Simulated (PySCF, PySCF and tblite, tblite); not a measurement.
**C₅H₁₀O₂: conformers and averaged spectra**

Aim: find the conformers of C₅H₁₀O₂ (`CC(C)(C)C(=O)O`), weigh them, and average their properties.

Computed with tblite 0.8.0 (tight binding) and PySCF 2.14.0 (DFT, with response routines of our own); each step states its level. Atoms count from 0 throughout.

### Step 1. The molecule as given

17 atoms, charge 0, multiplicity 1; geometry from: MMFF94s geometry.

Bonds of the start (Å): C0–C1 1.53, C0–H7 1.09, C0–H8 1.10, C0–H9 1.10, C1–C2 1.53, C1–C3 1.53, C1–C4 1.54, C2–H10 1.11, C2–H11 1.09, C2–H12 1.10, C3–H13 1.09, C3–H14 1.10, C3–H15 1.09, C4–O5 1.21, C4–O6 1.35, O6–H16 0.99.

### Step 2. GFN2-xTB relaxation, conformer 1

Job settings and geometry (Å):

```
{"job": {"xc": "GFN2-xTB", "basis": "xTB", "kind": "relax"}, "charge": 0, "multiplicity": 1}
C     -1.431200     0.441300     0.635500
C     -0.116600     0.039100    -0.027900
C      0.417700     1.194100    -0.868700
C     -0.342200    -1.199500    -0.897400
C      0.905200    -0.292200     1.074800
O      0.726700    -0.245100     2.271500
O      2.108100    -0.658500     0.576600
H     -1.831700    -0.356200     1.269200
H     -1.307200     1.321600     1.277800
H     -2.201400     0.684500    -0.113300
H     -0.327800     1.489500    -1.633100
H      1.332100     0.929200    -1.390600
H      0.619200     2.077300    -0.242600
H     -1.104400    -1.022900    -1.651700
H     -0.668800    -2.051400    -0.279500
H      0.571700    -1.508000    -1.397100
H      2.643600    -0.830800     1.386600
```

On the command line:

```
$ OMP_NUM_THREADS=1 python ens_run.py task.json out
```

This one command runs the whole study; its stages follow in the order run.

The program printed:

```text
step      E/eV     max force
  0    -651.82103    1.069
  1    -651.86269    0.599
  2    -651.87045    0.540
  3    -651.87852    0.290
  4    -651.88755    0.331
  5    -651.89177    0.235
  6    -651.89469    0.112
  7    -651.89589    0.076
  8    -651.89663    0.085
  9    -651.89729    0.076
 10    -651.89784    0.053
 11    -651.89826    0.050
 12    -651.89863    0.045
 13    -651.89901    0.059
 14    -651.89939    0.052
 15    -651.89974    0.054
 16    -651.90009    0.049
 17    -651.90043    0.050
 18    -651.90069    0.044
 19    -651.90084    0.026
 20    -651.90084    0.026
 21    -651.90089    0.023
 22    -651.90100    0.017
 23    -651.90102    0.017
 24    -651.90107    0.020
 25    -651.90110    0.020
 26    -651.90114    0.017
 27    -651.90120    0.020
 28    -651.90125    0.021
 29    -651.90132    0.021
 30    -651.90138    0.022
 31    -651.90145    0.020
 32    -651.90152    0.025
 33    -651.90159    0.024
 34    -651.90166    0.020
 35    -651.90170    0.013
 36    -651.90173    0.010
 37    -651.90174    0.009
 38    -651.90175    0.010
 39    -651.90177    0.011
 40    -651.90179    0.013
 41    -651.90181    0.014
 42    -651.90184    0.011
 43    -651.90185    0.014
 44    -651.90186    0.014
 45    -651.90188    0.012
 46    -651.90189    0.009
 47    -651.90190    0.008
 48    -651.90190    0.005
 49    -651.90191    0.004
 50    -651.90191    0.004
```

Gain 0.081 eV; displacement 0.05 Å root mean square.

### Step 3. Shieldings, conformer 1: PBE0/pcSseg-1 in chloroform

Job settings and geometry (Å):

```
{"job": {"xc": "PBE0", "basis": "pcSseg-1", "solvent": "chloroform", "kind": "nmr", "pop": true}, "charge": 0, "multiplicity": 1}
C     -1.452468     0.449005     0.647573
C     -0.135413     0.042921    -0.010910
C      0.414810     1.193219    -0.861554
C     -0.333423    -1.205023    -0.878845
C      0.885581    -0.283722     1.068101
O      0.695652    -0.236054     2.253518
O      2.070890    -0.647178     0.556059
H     -1.829519    -0.358204     1.270105
H     -1.306829     1.320779     1.280096
H     -2.192985     0.684174    -0.112531
H     -0.296114     1.443141    -1.645530
H      1.357808     0.908883    -1.321104
H      0.577483     2.076766    -0.248012
H     -1.055970    -0.995393    -1.664096
H     -0.705937    -2.031875    -0.277806
H      0.606218    -1.501992    -1.337408
H      2.693219    -0.847418     1.272435
```

The program printed:

```text
coarse grid: 13808 points
cycle   1  E = -346.3755921017  dE =  9.130e-01  |g| = 9.296e-01  |ddm| = 3.458e+00
cycle   2  E = -346.1429395349  dE =  2.327e-01  |g| = 1.478e+00  |ddm| = 1.595e+00
cycle   3  E = -346.5285843559  dE = -3.856e-01  |g| = 2.365e-01  |ddm| = 1.100e+00
cycle   4  E = -346.5389766734  dE = -1.039e-02  |g| = 6.050e-02  |ddm| = 1.915e-01
cycle   5  E = -346.5395110288  dE = -5.344e-04  |g| = 2.097e-02  |ddm| = 4.368e-02
cycle   6  E = -346.5396029320  dE = -9.190e-05  |g| = 3.779e-03  |ddm| = 1.747e-02
cycle   7  E = -346.5396056500  dE = -2.718e-06  |g| = 1.200e-03  |ddm| = 3.460e-03
final grid: 132176 points
cycle   8  E = -346.6027820095  dE = -3.532e-05  |g| = 1.351e-02  |ddm| = 3.280e-02
cycle   9  E = -346.6027328603  dE =  4.915e-05  |g| = 2.103e-02  |ddm| = 2.588e-02
cycle  10  E = -346.6028186387  dE = -8.578e-05  |g| = 2.668e-03  |ddm| = 1.579e-02
cycle  11  E = -346.6028199801  dE = -1.341e-06  |g| = 3.755e-04  |ddm| = 1.780e-03
cycle  12  E = -346.6028199991  dE = -1.902e-08  |g| = 1.754e-04  |ddm| = 3.305e-04
cycle  13  E = -346.6028200050  dE = -5.920e-09  |g| = 2.197e-05  |ddm| = 1.241e-04
cycle  14  E = -346.6028200051  dE = -9.254e-11  |g| = 7.271e-06  |ddm| = 2.350e-05
converged SCF energy = -346.6028200051

GIAO shielding tensors (ppm)
atom      isotropic    diamagn.    paramagn.     s11        s22        s33       span
  0 C      159.884     247.019     -87.135    147.330    148.792    183.529     36.199
  1 C      146.012     246.672    -100.660    136.853    137.003    164.179     27.326
  2 C      157.740     247.265     -89.525    138.735    147.965    186.520     47.785
  3 C      157.692     247.264     -89.573    138.663    147.890    186.522     47.860
  4 C        0.571     250.990    -250.419   -101.704     29.661     73.755    175.458
  5 O      -79.652     403.007    -482.659   -319.152   -203.493    283.690    602.842
  6 O      131.245     393.182    -261.937    -25.807    171.377    248.165    273.971
  7 H       30.313      30.967      -0.654     26.879     27.667     36.392      9.513
  8 H       30.320      30.965      -0.645     26.888     27.668     36.403      9.516
  9 H       30.872      30.872      -0.000     27.081     28.908     36.628      9.547
 10 H       30.566      30.814      -0.248     27.042     28.302     36.354      9.312
 11 H       29.981      30.570      -0.588     25.781     28.691     35.472      9.692
 12 H       30.440      30.542      -0.102     26.672     27.951     36.697     10.025
 13 H       30.563      30.813      -0.250     27.044     28.295     36.349      9.305
 14 H       30.436      30.541      -0.105     26.665     27.952     36.690     10.025
 15 H       29.981      30.567      -0.586     25.778     28.693     35.472      9.694
 16 H       25.069      30.016      -4.947     19.467     21.788     33.951     14.484
```

It took 19 s on 1 thread of Arm Neoverse V2, shared host; peak memory 0.87 GiB.

In short: HOMO -7.95 eV, LUMO 0.36 eV; dipole 2.12 D.

### Step 4. Couplings, conformer 1: B3LYP/6-31G*+pcJ-1

Changed since step 3:

```diff
@@ -1,2 +1,2 @@
-{"job": {"xc": "PBE0", "basis": "pcSseg-1", "solvent": "chloroform", "kind": "nmr", "pop": true}, "charge": 0, "multiplicity": 1}
+{"job": {"xc": "B3LYP", "basis": {"default": "6-31G*", "H": "pcJ-1"}, "nuclei": ["H", "F", "P", "Si", "B"], "kind": "j"}, "charge": 0, "multiplicity": 1}
 C     -1.452468     0.449005     0.647573
```

The program printed:

```text
coarse grid: 13808 points
cycle   1  E = -346.8878210748  dE =  9.109e-01  |g| = 1.022e+00  |ddm| = 3.433e+00
cycle   2  E = -346.4814566331  dE =  4.064e-01  |g| = 1.774e+00  |ddm| = 2.117e+00
cycle   3  E = -347.0707227344  dE = -5.893e-01  |g| = 3.648e-01  |ddm| = 1.534e+00
cycle   4  E = -347.0970895001  dE = -2.637e-02  |g| = 7.721e-02  |ddm| = 3.295e-01
cycle   5  E = -347.0979657329  dE = -8.762e-04  |g| = 3.121e-02  |ddm| = 6.651e-02
cycle   6  E = -347.0981856858  dE = -2.200e-04  |g| = 5.277e-03  |ddm| = 2.933e-02
cycle   7  E = -347.0981913493  dE = -5.664e-06  |g| = 1.796e-03  |ddm| = 5.750e-03
final grid: 132176 points
cycle   8  E = -347.0397544724  dE = -4.061e-05  |g| = 9.061e-03  |ddm| = 2.504e-02
cycle   9  E = -347.0397268774  dE =  2.760e-05  |g| = 1.444e-02  |ddm| = 2.004e-02
cycle  10  E = -347.0397731983  dE = -4.632e-05  |g| = 2.919e-03  |ddm| = 1.336e-02
cycle  11  E = -347.0397748759  dE = -1.678e-06  |g| = 2.963e-04  |ddm| = 2.264e-03
cycle  12  E = -347.0397748894  dE = -1.351e-08  |g| = 1.593e-04  |ddm| = 3.587e-04
cycle  13  E = -347.0397748942  dE = -4.742e-09  |g| = 3.355e-05  |ddm| = 1.261e-04
cycle  14  E = -347.0397748944  dE = -1.994e-10  |g| = 1.014e-05  |ddm| = 3.141e-05
converged SCF energy = -347.0397748944

Indirect spin-spin couplings (Hz)
  i      j    bonds     total        FC       PSO       DSO        SD
  7 H    8 H    2    -14.699   -14.363     1.819    -2.154         -
  7 H    9 H    2    -13.200   -12.784     1.939    -2.355         -
  7 H   10 H    4     -0.267     0.182     1.065    -1.513         -
  7 H   11 H    4      3.414     3.943     1.323    -1.852         -
  7 H   12 H    4     -0.392     0.051     1.047    -1.491         -
  7 H   13 H    4     -0.380    -0.246     0.302    -0.436         -
  7 H   14 H    4      0.343    -0.123    -1.084     1.550         -
  7 H   15 H    4     -0.366     0.077     1.025    -1.468         -
  7 H   16 H    5     -0.492    -0.011     0.961    -1.443         -
  8 H    9 H    2    -13.205   -12.789     1.939    -2.355         -
  8 H   10 H    4     -0.376    -0.244     0.298    -0.430         -
  8 H   11 H    4     -0.360     0.084     1.026    -1.469         -
  8 H   12 H    4      0.344    -0.122    -1.084     1.551         -
  8 H   13 H    4     -0.270     0.179     1.063    -1.512         -
  8 H   14 H    4     -0.391     0.053     1.048    -1.493         -
  8 H   15 H    4      3.413     3.941     1.323    -1.852         -
  8 H   16 H    5     -0.493    -0.011     0.961    -1.442         -
  9 H   10 H    4      0.308    -0.116    -0.982     1.406         -
  9 H   11 H    4     -0.364     0.077     1.053    -1.494         -
  9 H   12 H    4     -0.363    -0.229     0.314    -0.448         -
  9 H   13 H    4      0.308    -0.117    -0.983     1.408         -
  9 H   14 H    4     -0.362    -0.230     0.310    -0.442         -
  9 H   15 H    4     -0.359     0.082     1.053    -1.495         -
  9 H   16 H    5      0.606     1.177     1.263    -1.834         -
 10 H   11 H    2    -13.619   -13.213     1.896    -2.302         -
 10 H   12 H    2    -13.861   -13.450     1.916    -2.326         -
 10 H   13 H    4      0.269    -0.159    -0.985     1.413         -
 10 H   14 H    4     -0.530    -0.082     1.066    -1.514         -
 10 H   15 H    4     -0.395    -0.279     0.292    -0.408         -
 10 H   16 H    5     -0.835    -0.188     1.433    -2.079         -
 11 H   12 H    2    -13.604   -13.222     1.846    -2.227         -
 11 H   13 H    4     -0.393    -0.279     0.289    -0.404         -
 11 H   14 H    4     -0.408     0.040     1.057    -1.506         -
 11 H   15 H    4      0.370    -0.137    -1.142     1.649         -
 11 H   16 H    5     -0.533    -0.005     1.095    -1.623         -
 12 H   13 H    4     -0.527    -0.079     1.067    -1.515         -
 12 H   14 H    4      3.137     3.662     1.339    -1.864         -
 12 H   15 H    4     -0.412     0.037     1.057    -1.506         -
 12 H   16 H    5     -0.344     0.100     0.917    -1.360         -
 13 H   14 H    2    -13.852   -13.440     1.916    -2.327         -
 13 H   15 H    2    -13.623   -13.217     1.895    -2.301         -
 13 H   16 H    5     -0.834    -0.187     1.432    -2.078         -
 14 H   15 H    2    -13.587   -13.205     1.847    -2.228         -
 14 H   16 H    5     -0.342     0.101     0.916    -1.358         -
 15 H   16 H    5     -0.536    -0.010     1.091    -1.617         -
```

It took 25 s on 1 thread of Arm Neoverse V2, shared host; peak memory 0.92 GiB.

Key values: HOMO -7.32 eV, LUMO 0.38 eV; dipole 1.60 D.

### Step 5. Averages: properties at PBE0/pcSseg-1 in chloroform

Job settings and geometry (Å):

```
{"job": {"study": "conf", "smiles": "CC(C)(C)C(=O)O", "search": {"seed": 3213, "n_embed": 90, "ff_keep": 18, "window": 5.0, "nmax": 10, "temps": [273.15, 298.15, 350, 600, 800], "t_ref": 298.15, "order": 0.002, "w0": 0}, "level": {"nmr": {"xc": "PBE0", "basis": "pcSseg-1", "solvent": "chloroform"}, "j": {"xc": "B3LYP", "basis": {"default": "6-31G*", "H": "pcJ-1"}, "nuclei": ["H", "F", "P", "Si", "B"]}}, "kind": "conf"}, "charge": 0, "multiplicity": 1}
C     -1.452468     0.449005     0.647573
C     -0.135413     0.042921    -0.010910
C      0.414810     1.193219    -0.861554
C     -0.333423    -1.205023    -0.878845
C      0.885581    -0.283722     1.068101
O      0.695652    -0.236054     2.253518
O      2.070890    -0.647178     0.556059
H     -1.829519    -0.358204     1.270105
H     -1.306829     1.320779     1.280096
H     -2.192985     0.684174    -0.112531
H     -0.296114     1.443141    -1.645530
H      1.357808     0.908883    -1.321104
H      0.577483     2.076766    -0.248012
H     -1.055970    -0.995393    -1.664096
H     -0.705937    -2.031875    -0.277806
H      0.606218    -1.501992    -1.337408
H      2.693219    -0.847418     1.272435
```

The program printed:

```text
conformer  sym    E(xTB)   E(DFT)   G(298.15 K)  weight  dipole/D
    1     Cs      0.000    0.000    0.000   1.0000    2.118

mean shielding (ppm) by class
class atoms        273.15 K   298.15 K      350 K      600 K      800 K
  0 C  0,2,3        158.438    158.438    158.438    158.438    158.438
  1 C  1            146.012    146.012    146.012    146.012    146.012
  2 C  4              0.571      0.571      0.571      0.571      0.571
  3 O  5            -79.652    -79.652    -79.652    -79.652    -79.652
  4 O  6            131.245    131.245    131.245    131.245    131.245
  5 H  7,8,9         30.386     30.386     30.386     30.386     30.386
  6 H  16            25.069     25.069     25.069     25.069     25.069
```

It took 45 s on 1 thread of Arm Neoverse V2, shared host. This counts the runs that the step sums up.

The search (ETKDG and KDG, MMFF94s, GFN2-xTB) embedded 90 structures, kept 1 distinct ones after the force field and 1 after xTB; 1 was carried on (window 5.0 kcal/mol at the search's own energies). Energies: PBE0/pcSseg-1 in chloroform with D3(BJ).

The conformers at 298 K:

```tsv
no.	group	mirror pair	ΔE xTB	ΔE DFT	ΔG	weight (%)	μ (D)	C0–C1–C4–O6 (°)	O5–C4–O6–H16 (°)	A, B, C (GHz)
1	Cs	no	0.00	0.00	0.00	100.0	2.12	-180	0	3.35, 2.39, 2.01
```

Energies in kcal/mol. ΔG holds xTB vibrations and rotation, symmetry numbers and mirror pairs.

Shifts against references run at the same level (¹H TMS 31.70, ¹³C TMS 187.6, ¹⁷O H2O 342.2 ppm of shielding), by class of atoms, at 298 K:

```tsv
atoms	environment	average	measured
C4	carboxylic acid carbon	187.0	–
C1	quaternary sp3 carbon α to a carbonyl	41.6	38.7
C0, C2, C3	methyl carbon	29.2	27.1
H16	hydrogen on an acid hydroxyl oxygen	6.63	–
H7, H8, H9 and 6 more	hydrogen on a methyl carbon	1.31	1.23
O5	carbonyl oxygen	421.9	–
O6	acid hydroxyl oxygen	211.0	–
```

Measured: solution, not stated per compound (mostly CDCl3 or CCl4); Pretsch, Buehlmann, Badertscher, Structure Determination of Organic Compounds, 4th ed. (2009).

Couplings (Hz, B3LYP/6-31G*+pcJ-1; one pair named for each class), from conformers that hold 100 % of the weight:

```tsv
pair	bonds	average
H7–H8	2	-13.7
```

Effective distances for nuclear Overhauser effects, ⟨r⁻⁶⟩^(−1/6) over all pairs of two classes (Å): H7···H16 3.98.

### Step 6. Shieldings, conformer 1: BHandHLYP/pcSseg-1 in acetonitrile

Changed since step 4:

```diff
@@ -1,2 +1,2 @@
-{"job": {"xc": "B3LYP", "basis": {"default": "6-31G*", "H": "pcJ-1"}, "nuclei": ["H", "F", "P", "Si", "B"], "kind": "j"}, "charge": 0, "multiplicity": 1}
+{"job": {"xc": "BHandHLYP", "basis": "pcSseg-1", "solvent": "acetonitrile", "grid": 1, "kind": "nmr", "pop": false}, "charge": 0, "multiplicity": 1}
 C     -1.452468     0.449005     0.647573
```

The program printed:

```text
final grid: 60984 points
cycle   1  E = -346.6489403488  dE =  1.096e+00  |g| = 8.818e-01  |ddm| = 3.416e+00
cycle   2  E = -346.5962275193  dE =  5.271e-02  |g| = 1.083e+00  |ddm| = 1.183e+00
cycle   3  E = -346.7949246402  dE = -1.987e-01  |g| = 1.140e-01  |ddm| = 7.176e-01
cycle   4  E = -346.7969070950  dE = -1.982e-03  |g| = 5.896e-02  |ddm| = 1.042e-01
cycle   5  E = -346.7975039729  dE = -5.969e-04  |g| = 9.601e-03  |ddm| = 3.880e-02
cycle   6  E = -346.7975239469  dE = -1.997e-05  |g| = 2.929e-03  |ddm| = 9.121e-03
cycle   7  E = -346.7975261922  dE = -2.245e-06  |g| = 7.979e-04  |ddm| = 2.986e-03
cycle   8  E = -346.7975264291  dE = -2.369e-07  |g| = 3.031e-04  |ddm| = 1.362e-03
cycle   9  E = -346.7975264545  dE = -2.545e-08  |g| = 7.306e-05  |ddm| = 3.302e-04
cycle  10  E = -346.7975264564  dE = -1.844e-09  |g| = 1.672e-05  |ddm| = 1.176e-04
cycle  11  E = -346.7975264564  dE = -6.503e-11  |g| = 4.941e-06  |ddm| = 2.069e-05
converged SCF energy = -346.7975264564

GIAO shielding tensors (ppm)
atom      isotropic    diamagn.    paramagn.     s11        s22        s33       span
  0 C      160.016     246.257     -86.241    148.032    149.074    182.942     34.910
  1 C      146.309     245.553     -99.244    136.178    137.689    165.061     28.883
  2 C      158.179     246.460     -88.281    139.893    148.622    186.024     46.131
  3 C      158.141     246.460     -88.320    139.827    148.560    186.035     46.207
  4 C       -4.457     250.536    -254.994   -111.917     22.246     76.300    188.218
  5 O      -71.962     403.967    -475.929   -314.867   -195.973    294.953    609.820
  6 O      140.839     394.181    -253.341    -18.174    181.172    259.520    277.694
  7 H       30.521      31.090      -0.569     27.067     27.892     36.604      9.538
  8 H       30.528      31.088      -0.560     27.075     27.892     36.615      9.540
  9 H       30.939      30.894       0.045     27.030     28.942     36.846      9.816
 10 H       30.678      30.830      -0.152     27.068     28.380     36.585      9.517
 11 H       30.188      30.679      -0.491     25.934     28.902     35.727      9.793
 12 H       30.634      30.600       0.034     26.779     28.163     36.960     10.181
 13 H       30.674      30.828      -0.153     27.070     28.373     36.580      9.510
 14 H       30.630      30.598       0.032     26.771     28.165     36.953     10.182
 15 H       30.188      30.677      -0.489     25.932     28.905     35.728      9.795
 16 H       24.898      29.590      -4.691     19.458     20.815     34.421     14.963
```

Wall time 13 s (1 thread of Arm Neoverse V2, shared host); peak memory 1 GiB.

This run: HOMO -9.58 eV, LUMO 1.62 eV; dipole 2.35 D.

### Step 7. Averages: properties at BHandHLYP/pcSseg-1 in acetonitrile

Job settings and geometry (Å):

```
{"job": {"study": "conf", "smiles": "CC(C)(C)C(=O)O", "search": {"seed": 3213, "n_embed": 90, "ff_keep": 18, "window": 5.0, "nmax": 10, "temps": [273.15, 298.15, 350, 600, 800], "t_ref": 298.15, "order": 0.002, "w0": 0}, "level": {"nmr": {"xc": "BHandHLYP", "basis": "pcSseg-1", "solvent": "acetonitrile", "grid": 1}, "change": "BHandHLYP/pcSseg-1; solvent acetonitrile; grid level 1", "top": 4}, "kind": "conf"}, "charge": 0, "multiplicity": 1}
C     -1.452468     0.449005     0.647573
C     -0.135413     0.042921    -0.010910
C      0.414810     1.193219    -0.861554
C     -0.333423    -1.205023    -0.878845
C      0.885581    -0.283722     1.068101
O      0.695652    -0.236054     2.253518
O      2.070890    -0.647178     0.556059
H     -1.829519    -0.358204     1.270105
H     -1.306829     1.320779     1.280096
H     -2.192985     0.684174    -0.112531
H     -0.296114     1.443141    -1.645530
H      1.357808     0.908883    -1.321104
H      0.577483     2.076766    -0.248012
H     -1.055970    -0.995393    -1.664096
H     -0.705937    -2.031875    -0.277806
H      0.606218    -1.501992    -1.337408
H      2.693219    -0.847418     1.272435
```

The program printed:

```text
conformer  sym    E(xTB)   E(DFT)   G(298.15 K)  weight  dipole/D
    1     Cs      0.000    0.000    0.000   1.0000    2.354

mean shielding (ppm) by class
class atoms        273.15 K   298.15 K      350 K      600 K      800 K
  0 C  0,2,3        158.779    158.779    158.779    158.779    158.779
  1 C  1            146.309    146.309    146.309    146.309    146.309
  2 C  4             -4.457     -4.457     -4.457     -4.457     -4.457
  3 O  5            -71.962    -71.962    -71.962    -71.962    -71.962
  4 O  6            140.839    140.839    140.839    140.839    140.839
  5 H  7,8,9         30.553     30.553     30.553     30.553     30.553
  6 H  16            24.898     24.898     24.898     24.898     24.898
```

It took 13 s on 1 thread of Arm Neoverse V2, shared host. This counts the runs that the step sums up.

Against the first level, at 298 K (shieldings, ppm; largest changes first):

```tsv
atoms	PBE0/pcSseg-1 in chloroform	BHandHLYP/pcSseg-1 in acetonitrile	change
O6	131.2	140.8	+9.6
O5	-79.7	-72.0	+7.7
C4	0.6	-4.5	-5.0
C0, C2, C3	158.4	158.8	+0.3
C1	146.0	146.3	+0.3
H16	25.07	24.90	-0.17
H7, H8, H9 and 6 more	30.39	30.55	+0.17
```

Weights: from PBE0/pcSseg-1 in chloroform energies 1: 100 %; from BHandHLYP/pcSseg-1 in acetonitrile energies 1: 100 % (with a dispersion term where the level has one and the same thermal terms, so they don't follow from the SCF energies alone). Times: 45 s and 13 s.

### Step 8. What came out

```
                                         quantity                                                 value
                                       conformers  1; the first in weight is no. 1 (Cs), 100 % at 298 K
                          root-mean-square dipole                                                2.12 D
averaged ¹³C shifts (PBE0/pcSseg-1 in chloroform)                                 187.0, 41.6, 29.2 ppm
 averaged ¹H shifts (PBE0/pcSseg-1 in chloroform)                                        6.63, 1.31 ppm
```

The search found one conformer in the window, so the averages are its own values. Against 2 measured ¹³C shifts the average misses by 2.5 ppm. Against 1 measured ¹H shift the average misses by 0.08 ppm. Vibration is missing from the shifts, so part of that gap is not the functional's. Protons on O, N, S or Se exchange and bind to solvent, so their values hold for the lone molecule only. Between PBE0/pcSseg-1 in chloroform and BHandHLYP/pcSseg-1 in acetonitrile, O6 changes most, by 9.6 ppm of raw shielding.
